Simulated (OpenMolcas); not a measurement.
# Rn²⁺: CASSCF and CASPT2 terms and fine-structure levels

Wanted: the level scheme of Rn²⁺ from active-space wave functions, then second-order correlation under several settings.

Program: OpenMolcas 26.06. Level of theory: state-averaged CASSCF and CASPT2, spin-orbit coupling by RASSI with atomic mean-field integrals. These are calculated values, not measurements, unless marked.

**1. Starting point**

- Species: Rn²⁺ (radon, Z = 86, 84 electrons)
- Basis: ANO-RCC-VDZP [7s6p4d2f1g], 68 functions
- Scalar Hamiltonian: DKH3, point nucleus
- Inactive shells: 1s 2s 2p 3s 3p 3d 4s 4p 4d 4f 5s 5p 5d 6s
- Active space: 4 electrons in 3 orbitals (6p)
- Some configurations of this space: 6s² 6p⁴
- Orbitals: optimised for the highest spin of each parity, averaged over all roots

Outer shells as boxes (Hund's rule):

6s2 6p4
```
6s [↑↓]
6p [↑↓][↑ ][↑ ]
```

The work runs as a chain of OpenMolcas steps in one folder; each step below is one input file. Labels, J, g values, rates, χT and fits are worked out afterwards by a script from the matrices that RASSI stores.

**2. GATEWAY and SEWARD: basis and integrals**

Input file a.inp:

```
&GATEWAY
Coord
1

Rn 0.0 0.0 0.0
Basis=ANO-RCC-VDZP
Group=XYZ
NoMove
AngMom=0.0 0.0 0.0
AMFI
&SEWARD
Relativistic=R03O02
```

On the command line:

```sh
$ OMP_NUM_THREADS=1 MOLCAS_MEM=2252 MOLCAS_PROJECT=a pymolcas a.inp > a.log
```

The program printed:

```text
Basis set label: RN.ANO-RCC...7S6P4D2F1G.

      Electronic valence basis set:
      ------------------
      Associated Effective Charge  86.000000 au
      Associated Actual Charge     86.000000 au
      Nuclear Model: Point charge

      Shell  nPrim  nBasis  Cartesian Spherical Contaminant
         s      25       7        X
         p      22       6        X
         d      16       4                 X
         f      12       2                 X
         g       4       1                 X
Relativistic=R03O02
                  Relativistic Douglas-Kroll-Hess integrals:
                    - DKH order of Hamiltonian: 3
                    - DKH order of Properties : 2
```

**3. CASSCF: triplets of even parity, 3 roots**

Input file a.inp:

```
&RASSCF
FileOrb=start.orb
Symmetry=1
Spin=3
nActEl=4 0 0
Inactive=21 19
Ras2=0 3
CIRoot=3 3 1
SDav=3
CIMx=300
Iter=120 100
PrWF=0.3
OrbListing=Nothing
MaxOrb=0
Atom
>>> COPY $Project.JobIph JOB001
```

On the command line:

```sh
$ OMP_NUM_THREADS=1 MOLCAS_MEM=2252 MOLCAS_PROJECT=a pymolcas a.inp > a.log
```

start.orb holds the contracted functions of the basis, ordered by shell, or the orbitals of the step before.

The program printed, cut to the lines that bear on the results:

```text
[...]
      Number of active orbitals                  3
[...]
      Spin quantum number                      1.0
[...]
      Active orbitals                            0   3
[...]
      Number of CSFs                             3
      Number of root(s) required                 3
[...]
      Convergence after  7 iterations
[...]
      Natural orbitals and occupation numbers for root  1
      sym 2:   1.000000   1.000000   2.000000
      Natural orbitals and occupation numbers for root  2
      sym 2:   2.000000   1.000000   1.000000
      Natural orbitals and occupation numbers for root  3
      sym 2:   1.000000   2.000000   1.000000
::    RASSCF root number  1 Total energy: -23565.39392122
::    RASSCF root number  2 Total energy: -23565.39392121
::    RASSCF root number  3 Total energy: -23565.39392121
```

**4. CASSCF: singlets of even parity, 6 roots**

Input file a.inp:

```
&RASSCF
FileOrb=start.orb
Symmetry=1
Spin=1
nActEl=4 0 0
Inactive=21 19
Ras2=0 3
CIRoot=6 6 1
SDav=6
CIMx=300
Iter=120 100
PrWF=0.3
OrbListing=Nothing
MaxOrb=0
Atom
CIOnly
>>> COPY $Project.JobIph JOB002
```

The program printed:

```text
Wave function specifications:
      -----------------------------

      Number of closed shell electrons          80
      Number of electrons in active shells       4
      Max number of holes in RAS1 space          0
      Max nr of electrons in RAS3 space          0
      Number of inactive orbitals               40
      Number of active orbitals                  3
      Number of secondary orbitals              25
      Spin quantum number                      0.0
      State symmetry                             1
Orbital specifications:
      -----------------------

      Symmetry species                           1   2
                                                ag  au
      Frozen orbitals                            0   0
      Inactive orbitals                         21  19
      Active orbitals                            0   3
      RAS1 orbitals                              0   0
      RAS2 orbitals                              0   3
      RAS3 orbitals                              0   0
      Secondary orbitals                        15  10
      Deleted orbitals                           0   0
      Number of basis functions                 36  32
      Number of CSFs                             6
      Number of root(s) required                 6
      Iter CI   SX   CI       RASSCF       Energy    max ROT     max BLB   max BLB  Level Ln srch  Step   QN
          iter iter root      energy       change     param      element    value   shift minimum  type update
 Nr of preliminary CI iterations:   1
        1   1    0    0-23565.33076054    0.00E+00   0.00E+00   21  24 2 -7.05E-03*  0.00   0.00    SX    NO
      Natural orbitals and occupation numbers for root  1
      sym 2:   2.000000   0.999972   1.000028
      Natural orbitals and occupation numbers for root  2
      sym 2:   0.999478   1.000523   2.000000
      Natural orbitals and occupation numbers for root  3
      sym 2:   0.999871   1.000129   2.000000
::    RASSCF root number  1 Total energy: -23565.34339268
::    RASSCF root number  2 Total energy: -23565.34339268
::    RASSCF root number  3 Total energy: -23565.34339268
::    RASSCF root number  4 Total energy: -23565.34339268
::    RASSCF root number  5 Total energy: -23565.34339267
::    RASSCF root number  6 Total energy: -23565.26759987
```

CIOnly: the orbitals of an earlier block are kept, and only the CI is solved.

**5. RASSI: spin-orbit coupling between the states**

Input file a.inp:

```
&RASSI
NrOfJobIphs=2 3 6
1 2 3
1 2 3 4 5 6
IphNames
JOB001
JOB002
EJob
SpinOrbit
DIPRint=1.0
SOCoupling=1000.0
Subsets=2
MEES
Property=10
'ANGMOM' 1 'ANGMOM' 2 'ANGMOM' 3 'MLTPL  1' 1 'MLTPL  1' 2 'MLTPL  1' 3
'AMFI' 1 'AMFI' 2 'AMFI' 3 'MLTPL  2' 6
SOProperty=3
'ANGMOM' 1 'ANGMOM' 2 'ANGMOM' 3
```

The program printed, cut to the lines that bear on the results:

```text
SPIN-FREE ENERGIES:
  (Shifted by EMIN (a.u.) =     -23565.3939212205)
 SF State       Relative EMIN(au)   Rel lowest level(eV)    D:o, cm**(-1)      L_eff
     1             0.0000000000        0.0000000000              0.0000         1.0
     2             0.0000000081        0.0000002196              0.0018         1.0
     3             0.0000000081        0.0000002196              0.0018         1.0
     4             0.0505285369        1.3749515333          11089.7320         2.0
     5             0.0505285369        1.3749515333          11089.7320         2.0
     6             0.0505285448        1.3749517488          11089.7337         2.0
     7             0.0505285448        1.3749517488          11089.7337         2.0
     8             0.0505285474        1.3749518209          11089.7343         2.0
     9             0.1263213473        3.4373789724          27724.3311         0.0
     Dipole printing threshold changed to   1.00000000E+00
Eigenvalues of complex Hamiltonian:
   -----------------------------------
  (Shifted by EMIN (a.u.) =     -23565.3939212205)
 SO State       Relative EMIN(au)   Rel lowest level(eV)    D:o, cm**(-1)     J-value
     1            -0.0849298873        0.0000000000              0.0000         1.3
     2            -0.0849298869        0.0000000122              0.0001         1.0
     3            -0.0849298869        0.0000000122              0.0001         1.8
     4            -0.0849298855        0.0000000488              0.0004         1.8
     5            -0.0849298855        0.0000000488              0.0004         1.8
     6            -0.0274894227        1.5630346701          12606.7248         0.0
     7             0.0491958954        3.6497484789          29437.2067         1.0
     8             0.0491958954        3.6497484789          29437.2067         0.6
     9             0.0491959003        3.6497486131          29437.2078         0.6
    10             0.0862625382        4.6583832144          37572.3945         1.8
    11             0.0862625382        4.6583832144          37572.3945         1.8
[...]
```

These steps took 3.2 s in all on 1 thread of Intel Xeon Platinum 8488C (Sapphire Rapids), shared host.

The roots that group into whole terms:

```tsv
configuration	term	E (cm⁻¹)
6s² 6p⁴	³P	0.0
6s² 6p⁴	¹D	11090
6s² 6p⁴	¹S	27724
```

Fine-structure levels, from the RASSI matrices grouped by J:

| Configuration | Term | J | E (cm⁻¹) | Leading % |
| --- | --- | --- | --- | --- |
| 6s² 6p⁴ | ³P | 2 | 0.0 | 79 |
| 6s² 6p⁴ | ³P | 0 | 12607 | 55 |
| 6s² 6p⁴ | ³P | 1 | 29437 | 100 |
| 6s² 6p⁴ | ¹D | 2 | 37572 | 79 |
| 6s² 6p⁴ | ¹S | 0 | 73992 | 55 |

**6. CASPT2: IPEA 0.6, sigma1 regulariser 0.3 (closed shells correlated: 5d 6s)**

Input file a.inp:

```
>>> COPY JOB001 $Project.JobIph
&CASPT2
Multistate=3 1 2 3
Frozen=15 19
IPEA=0.6
Sig1=0.3
MaxIter=60
WThr=0.0 0.3 0.05
PrWF=0.5
NoMix
>>> COPY JOB002 $Project.JobIph
&CASPT2
Multistate=6 1 2 3 4 5 6
Frozen=15 19
IPEA=0.6
Sig1=0.3
MaxIter=60
WThr=0.0 0.3 0.05
PrWF=0.5
NoMix
```

On the command line:

```sh
$ OMP_NUM_THREADS=1 MOLCAS_MEM=2252 MOLCAS_PROJECT=a pymolcas a.inp > a.log
```

The program printed:

```text
Orbital specifications:
      -----------------------

      Symmetry species                           1   2
                                                ag  au
      Frozen orbitals                           15  19
      Inactive orbitals                          6   0
      Active orbitals                            0   3
      Secondary orbitals                        15  10
      Deleted orbitals                           0   0
      Number of basis functions                 36  32
Type of calculation                        MS-CASPT2
      Fock operator                              state-specific
      IPEA shift                                 0.60
      Real shift                                 0.00
      Imaginary shift                            0.00
      Sigma^1 regularizer                        0.30
      The input orbitals will be transformed to quasi-canonical
Reference energy:      -23565.3939212205
      E2 (Non-variational):      -0.4210710003
      Shift correction:          -0.0000128998
      E2 (Variational):          -0.4210839001
      Total energy:          -23565.8150051207
      Residual norm:              0.0000000404
      Reference weight:           0.92614
      Contributions to the CASPT2 correlation energy
      Active & Virtual Only:         -0.0273761485
      One Inactive Excited:          -0.1076723305
      Two Inactive Excited:          -0.2860225213
Reference energy:      -23565.3939212125
      E2 (Non-variational):      -0.4210710005
      Shift correction:          -0.0000128998
      E2 (Variational):          -0.4210839003
      Total energy:          -23565.8150051128
      Residual norm:              0.0000000404
      Reference weight:           0.92614
      Contributions to the CASPT2 correlation energy
      Active & Virtual Only:         -0.0273761485
      One Inactive Excited:          -0.1076723307
      Two Inactive Excited:          -0.2860225213
::    CASPT2 Root  1     Total energy: -23565.81500512
::    CASPT2 Root  2     Total energy: -23565.81500511
::    CASPT2 Root  3     Total energy: -23565.81500511
::    MS-CASPT2 Root  1     Total energy: -23565.81500512
::    MS-CASPT2 Root  2     Total energy: -23565.81500511
::    MS-CASPT2 Root  3     Total energy: -23565.81500511
Orbital specifications:
      -----------------------

      Symmetry species                           1   2
                                                ag  au
      Frozen orbitals                           15  19
      Inactive orbitals                          6   0
      Active orbitals                            0   3
      Secondary orbitals                        15  10
      Deleted orbitals                           0   0
      Number of basis functions                 36  32
Type of calculation                        MS-CASPT2
      Fock operator                              state-specific
      IPEA shift                                 0.60
      Real shift                                 0.00
      Imaginary shift                            0.00
      Sigma^1 regularizer                        0.30
      The input orbitals will be transformed to quasi-canonical
Reference energy:      -23565.3433926836
      E2 (Non-variational):      -0.4282071021
      Shift correction:          -0.0000211140
      E2 (Variational):          -0.4282282160
      Total energy:          -23565.7716208997
      Residual norm:              0.0000000509
      Reference weight:           0.92307
      Contributions to the CASPT2 correlation energy
      Active & Virtual Only:         -0.0301582838
      One Inactive Excited:          -0.1112234939
      Two Inactive Excited:          -0.2868253244
Reference energy:      -23565.3433926836
      E2 (Non-variational):      -0.4282071084
      Shift correction:          -0.0000211140
      E2 (Variational):          -0.4282282224
      Total energy:          -23565.7716209060
      Residual norm:              0.0000000509
      Reference weight:           0.92307
      Contributions to the CASPT2 correlation energy
      Active & Virtual Only:         -0.0301582773
      One Inactive Excited:          -0.1112235079
      Two Inactive Excited:          -0.2868253232
::    CASPT2 Root  1     Total energy: -23565.77162090
::    CASPT2 Root  2     Total energy: -23565.77162091
::    CASPT2 Root  3     Total energy: -23565.77177283
::    CASPT2 Root  4     Total energy: -23565.77164410
::    CASPT2 Root  5     Total energy: -23565.77084853
::    CASPT2 Root  6     Total energy: -23565.70334793
::    MS-CASPT2 Root  1     Total energy: -23565.77177283
::    MS-CASPT2 Root  2     Total energy: -23565.77164426
::    MS-CASPT2 Root  3     Total energy: -23565.77162090
::    MS-CASPT2 Root  4     Total energy: -23565.77162076
::    MS-CASPT2 Root  5     Total energy: -23565.77099793
::    MS-CASPT2 Root  6     Total energy: -23565.70319852
```

This run took 1.9 s in all on 1 thread of Intel Xeon Platinum 8488C (Sapphire Rapids), shared host.

SS-CASPT2: lowest energy less the reference's lowest, -0.4211 hartree; reference weights 0.920 to 0.926. These are the single-state energies of the run (the lines without MS-).

Spin-free terms, from the roots grouped by L:

```tsv
configuration	term	E (cm⁻¹)	spread (cm-1)
6s² 6p⁴	³P	0.0	0
6s² 6p⁴	¹D	9550	203
6s² 6p⁴	¹S	24510	0
```

Levels with spin-orbit coupling, from the RASSI matrix with the averaged CASPT2 term energies on its diagonal:

```csv
Configuration,Term,J,E (cm⁻¹),Leading %,Second
6s² 6p⁴,³P,2,0.0,78,22 ¹D
6s² 6p⁴,³P,0,11450,52,48 ¹S
6s² 6p⁴,³P,1,29770,100,
6s² 6p⁴,¹D,2,36700,78,22 ³P
6s² 6p⁴,¹S,0,72600,52,48 ³P
```

Transitions at SS-CASPT2 energies (vacuum wavelengths; branching counts decays inside the model space alone):

```tsv
upper	lower	type	λ (nm)	A (s-1)	branching %
6s² 6p⁴ ¹S₀	6s² 6p⁴ ³P₂	E2	137.7	1.81e+01	0.8
6s² 6p⁴ ¹S₀	6s² 6p⁴ ³P₁	M1	233.5	2.03e+03	88.5
6s² 6p⁴ ¹D₂	6s² 6p⁴ ³P₂	M1	272.5	3.48e+02	84.9
6s² 6p⁴ ¹D₂	6s² 6p⁴ ³P₂	E2	272.5	5.82e+01	14.2
6s² 6p⁴ ¹S₀	6s² 6p⁴ ¹D₂	E2	278.5	2.45e+02	10.7
6s² 6p⁴ ³P₁	6s² 6p⁴ ³P₂	M1	335.9	4.63e+02	85.3
6s² 6p⁴ ³P₁	6s² 6p⁴ ³P₂	E2	335.9	2.19e+01	4.0
6s² 6p⁴ ¹D₂	6s² 6p⁴ ³P₀	E2	396.1	2.52e+00	0.6
6s² 6p⁴ ³P₁	6s² 6p⁴ ³P₀	M1	545.8	5.82e+01	10.7
6s² 6p⁴ ³P₀	6s² 6p⁴ ³P₂	E2	873.5	5.25e-01	100.0
6s² 6p⁴ ¹D₂	6s² 6p⁴ ³P₁	M1	1444	1.00e+00	0.2
6s² 6p⁴ ¹D₂	6s² 6p⁴ ³P₁	E2	1444	2.56e-03	0.0
```

**7. CASPT2: IPEA 0.35, sigma1 regulariser 0.15 (closed shells correlated: 5d 6s)**

a.inp, as its differences from that of step 6:

```diff
@@ -4,4 +4,4 @@
 Frozen=15 19
-IPEA=0.6
-Sig1=0.3
+IPEA=0.35
+Sig1=0.15
 MaxIter=60
@@ -14,4 +14,4 @@
 Frozen=15 19
-IPEA=0.6
-Sig1=0.3
+IPEA=0.35
+Sig1=0.15
 MaxIter=60
```

The program printed:

```text
Orbital specifications:
      -----------------------

      Symmetry species                           1   2
                                                ag  au
      Frozen orbitals                           15  19
      Inactive orbitals                          6   0
      Active orbitals                            0   3
      Secondary orbitals                        15  10
      Deleted orbitals                           0   0
      Number of basis functions                 36  32
Type of calculation                        MS-CASPT2
      Fock operator                              state-specific
      IPEA shift                                 0.35
      Real shift                                 0.00
      Imaginary shift                            0.00
      Sigma^1 regularizer                        0.15
      The input orbitals will be transformed to quasi-canonical
Reference energy:      -23565.3939212205
      E2 (Non-variational):      -0.4260824708
      Shift correction:          -0.0000000264
      E2 (Variational):          -0.4260824972
      Total energy:          -23565.8200037177
      Residual norm:              0.0000000510
      Reference weight:           0.92330
      Contributions to the CASPT2 correlation energy
      Active & Virtual Only:         -0.0285232028
      One Inactive Excited:          -0.1108991204
      Two Inactive Excited:          -0.2866601476
Reference energy:      -23565.3939212125
      E2 (Non-variational):      -0.4260824710
      Shift correction:          -0.0000000264
      E2 (Variational):          -0.4260824974
      Total energy:          -23565.8200037098
      Residual norm:              0.0000000510
      Reference weight:           0.92330
      Contributions to the CASPT2 correlation energy
      Active & Virtual Only:         -0.0285232028
      One Inactive Excited:          -0.1108991206
      Two Inactive Excited:          -0.2866601475
::    CASPT2 Root  1     Total energy: -23565.82000372
::    CASPT2 Root  2     Total energy: -23565.82000371
::    CASPT2 Root  3     Total energy: -23565.82000371
::    MS-CASPT2 Root  1     Total energy: -23565.82000372
::    MS-CASPT2 Root  2     Total energy: -23565.82000371
::    MS-CASPT2 Root  3     Total energy: -23565.82000371
Orbital specifications:
      -----------------------

      Symmetry species                           1   2
                                                ag  au
      Frozen orbitals                           15  19
      Inactive orbitals                          6   0
      Active orbitals                            0   3
      Secondary orbitals                        15  10
      Deleted orbitals                           0   0
      Number of basis functions                 36  32
Type of calculation                        MS-CASPT2
      Fock operator                              state-specific
      IPEA shift                                 0.35
      Real shift                                 0.00
      Imaginary shift                            0.00
      Sigma^1 regularizer                        0.15
      The input orbitals will be transformed to quasi-canonical
Reference energy:      -23565.3433926836
      E2 (Non-variational):      -0.4326877647
      Shift correction:          -0.0000000327
      E2 (Variational):          -0.4326877974
      Total energy:          -23565.7760804810
      Residual norm:              0.0000000629
      Reference weight:           0.92045
      Contributions to the CASPT2 correlation energy
      Active & Virtual Only:         -0.0312572325
      One Inactive Excited:          -0.1139396233
      Two Inactive Excited:          -0.2874909089
Reference energy:      -23565.3433926836
      E2 (Non-variational):      -0.4326877699
      Shift correction:          -0.0000000327
      E2 (Variational):          -0.4326878025
      Total energy:          -23565.7760804862
      Residual norm:              0.0000000629
      Reference weight:           0.92045
      Contributions to the CASPT2 correlation energy
      Active & Virtual Only:         -0.0312572296
      One Inactive Excited:          -0.1139396322
      Two Inactive Excited:          -0.2874909081
::    CASPT2 Root  1     Total energy: -23565.77608048
::    CASPT2 Root  2     Total energy: -23565.77608049
::    CASPT2 Root  3     Total energy: -23565.77616271
::    CASPT2 Root  4     Total energy: -23565.77609484
::    CASPT2 Root  5     Total energy: -23565.77551685
::    CASPT2 Root  6     Total energy: -23565.70907206
::    MS-CASPT2 Root  1     Total energy: -23565.77616271
::    MS-CASPT2 Root  2     Total energy: -23565.77609511
::    MS-CASPT2 Root  3     Total energy: -23565.77608048
::    MS-CASPT2 Root  4     Total energy: -23565.77608023
::    MS-CASPT2 Root  5     Total energy: -23565.77561082
::    MS-CASPT2 Root  6     Total energy: -23565.70897808
```

This run: 1.4 s of run time, 1 thread of Intel Xeon Platinum 8488C (Sapphire Rapids), shared host.

SS-CASPT2: lowest energy less the reference's lowest, -0.4261 hartree; reference weights 0.917 to 0.923. These are the single-state energies of the run (the lines without MS-).

The roots that group into whole terms:

```tsv
configuration	term	E (cm⁻¹)	spread (cm-1)
6s² 6p⁴	³P	0.0	0
6s² 6p⁴	¹D	9660	142
6s² 6p⁴	¹S	24350	0
```

Fine-structure levels, from the RASSI matrix with the averaged CASPT2 term energies on its diagonal:

```tsv
Configuration	Term	J	E (cm⁻¹)	g	Leading %
6s² 6p⁴	³P	2	0.0	1.390	78
6s² 6p⁴	³P	0	11350		52
6s² 6p⁴	³P	1	29740	1.501	100
6s² 6p⁴	¹D	2	36760	1.111	78
6s² 6p⁴	¹S	0	72490		52
```

[end of part 1 of 2]
